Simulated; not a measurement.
# CHGeN (triplet): trial inputs and their diagnosis at a displaced geometry (v1)

3 inputs are run for CHGeN (triplet) as typed; the log has to tell whether the result can be used and what must change.

Program: an electronic-structure code, Gaussian basis. Level of theory: the settings change from run to run. These are calculated values, not measurements.

23 further runs of the same task are left out: 8 that didn't finish, 15 set aside as unsound or not needed.

## (1) The system

The geometry is a PBE0/def2-TZVP stationary point (not a proven minimum) with its atoms shifted at random (size 0.040 Å). No spin-orbit coupling is included. 

4 atoms, charge 0, spin multiplicity 3.

Atoms are counted from 1 here; the program's logs count them from 0.

Bond lengths: C1–N2 1.210 Å, C1–Ge3 2.187 Å, N2–Ge3 2.267 Å, N2–H4 1.003 Å. Angles: N2–C1–Ge3 77.9°, C1–N2–Ge3 70.6°, C1–N2–H4 135.1°, Ge3–N2–H4 154.2°, C1–Ge3–N2 31.5°.

## (2) Attempt 1

Input file in.yaml:

```yaml
crystal:
  periodic: [false, false, false]
  atoms:
    - {symbol: C, position_ang: [-0.033671, -0.813990, 1.419766]}
    - {symbol: N, position_ang: [-0.034504, 0.372932, 1.655102]}
    - {symbol: Ge, position_ang: [0.013460, 0.049753, -0.588387]}
    - {symbol: H, position_ang: [-0.089317, 0.931596, 2.485834]}
basis:
  gaussian: {orbitals: cc-pVDZ, fitting: {mean_field: def2-universal-jkfit}}
magnetization: {spin_polarized: false, initial_magnetization: 2}
correlation: {method: mp2, frozen_orbitals: {C: 20}}
scf: {lower_state_search: off}
output: {forces: true}
```

Started as:

```bash
dft run in.yaml --threads 1 --pin off --events-out ev --progress --plain --max-ram 2393MiB
```

The program printed:

```text
Functional definition: HF
  name "HF"
  cite "Fock, Z. Phys. 61, 126 (1930) doi:10.1007/BF01340294"
  parent pbe
  exchange = exact_x
  correlation = 0
these checks for a lower state are left out or cut short: starts, cluster_reference, orbital_swaps, neighbouring_geometries, increment
Error: "frozen_orbitals" has no count for N
```

It took 0.03 s on 1 thread of Arm Neoverse V2, shared host.

Diagnosis: The run was refused. The frozen-orbital counts are incomplete or too large. To mend it, leave frozen_orbitals out, or give each element a count that its core has.

## (3) Attempt 2

Input file in.yaml:

```yaml
crystal:
  periodic: [false, false, false]
  atoms:
    - {symbol: C, position_ang: [-0.033671, -0.813990, 1.419766]}
    - {symbol: N, position_ang: [-0.034504, 0.372932, 1.655102]}
    - {symbol: Ge, position_ang: [0.013460, 0.049753, -0.588387]}
    - {symbol: H, position_ang: [-0.089317, 0.931596, 2.485834]}
basis:
  gaussian: {orbitals: cc-pVDZ}
correlation: {active_space: {window: {electrons: 4, orbitals: 4}}}
accuracy: high
scf: {omitted_lower_state_checks: [cluster_reference]}
magnetization: {spin_polarized: true, initial_magnetization: 2}
```

Launched as before.

The program printed:

```text
Error: invalid value for `correlation.active_space`: it starts from restricted Hartree–Fock orbitals; set hamiltonian.xc: hf without magnetization.spin_polarized
```

Run time: 0.03 s. Hardware: 1 thread of Arm Neoverse V2, shared host.

Diagnosis: The run was refused. An active space is asked on unrestricted orbitals. Fix: drop spin_polarized: true.

## (4) Attempt 3

Input file in.yaml:

```yaml
crystal:
  periodic: [false, false, false]
  atoms:
    - {symbol: C, position_ang: [-0.033671, -0.813990, 1.419766]}
    - {symbol: N, position_ang: [-0.034504, 0.372932, 1.655102]}
    - {symbol: Ge, position_ang: [0.013460, 0.049753, -0.588387]}
    - {symbol: H, position_ang: [-0.089317, 0.931596, 2.485834]}
basis:
  gaussian: {orbitals: STO-3G, fitting: {mean_field: def2-universal-jkfit}, point_charges: [{charge: 0.50, position_ang: [5.007, 0.812, -0.972]}]}
magnetization: {spin_polarized: false, initial_magnetization: 3}
correlation: {method: fic_nevpt4_sd, electrons: outside_noble_gas, active_space: {window: {electrons: 6, orbitals: 5}}}
accuracy: high
```

The command is unchanged.

The program printed:

```text
Error: a molecule whose nuclei and cores have a total charge of 46 cannot have a net charge of 0 together with 3 unpaired electrons
```

It took 0.03 s on 1 thread of Arm Neoverse V2, shared host.

**Diagnosis.** The run was refused. The number of unpaired electrons doesn't fit the electron count. To mend it, make charge and initial_magnetization agree.

## (5) Summary

```tsv
attempt	level	ended	cause	time
1	MP2 on ROHF/cc-pVDZ	refused	the frozen-orbital counts are incomplete or too large	0.03 s
2	CASSCF(4,4)/cc-pVDZ	refused	an active space is asked on unrestricted orbitals	0.03 s
3	NEVPT4(SD)(6,5)/STO-3G	refused	the number of unpaired electrons doesn't fit the electron count	0.03 s
```

3 refused.
